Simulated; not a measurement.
input.yaml

```yaml
crystal:
  lattice:
    - [0.0, 4.249, 4.249]
    - [4.249, 0.0, 4.249]
    - [4.249, 4.249, 0.0]
  atoms:
    - { symbol: Mg, position: [0.0, 0.0, 0.0] }
    - { symbol: O, position: [0.25, 0.25, 0.25] }
    - { symbol: Mg, position: [0.0, 0.0, 0.5] }
    - { symbol: O, position: [0.25, 0.25, 0.75] }
    - { symbol: Mg, position: [0.0, 0.5, 0.0] }
    - { symbol: O, position: [0.25, 0.75, 0.25] }
    - { symbol: Mg, position: [0.0, 0.5, 0.5] }
    - { symbol: O, position: [0.25, 0.75, 0.75] }
    - { symbol: Mg, position: [0.5, 0.0, 0.0] }
    - { symbol: O, position: [0.75, 0.25, 0.25] }
    - { symbol: Mg, position: [0.5, 0.0, 0.5] }
    - { symbol: O, position: [0.75, 0.25, 0.75] }
    - { symbol: Mg, position: [0.5, 0.5, 0.0] }
    - { symbol: O, position: [0.75, 0.75, 0.25] }
    - { symbol: Mg, position: [0.5, 0.5, 0.5] }
    - { symbol: O, position: [0.75, 0.75, 0.75] }
    - { symbol: Li, position: [0.61816499, 0.62522563, 0.63639272] }
total_charge: 1
basis:
  ecutwfc: 420.0
kpoints:
  mp_grid: { grid: [2, 2, 2] }
hamiltonian:
  xc: pbe
  pseudopotentials: { kind: paw, paw: { folder: soft_1 } }
scf:
  occupations: { method: gaussian, width: 0.05 }
  lower_state_search: "off"
relax:
  f_tol: 0.03
  max_steps: 60
  adjacent_minimum: "off"
```

Run as:

```bash
$ dft run input.yaml --threads 1 --pin off --max-ram 3072MiB --backend cpu --events-out ev --progress --plain --runs-dir out
```

Hardware: 1 thread of Arm Neoverse V2, on a shared host.

Task: Roughly how long does this run take, and how much memory?

Result: 16 s, with a peak of 0.43 GiB, for 5 ionic steps.
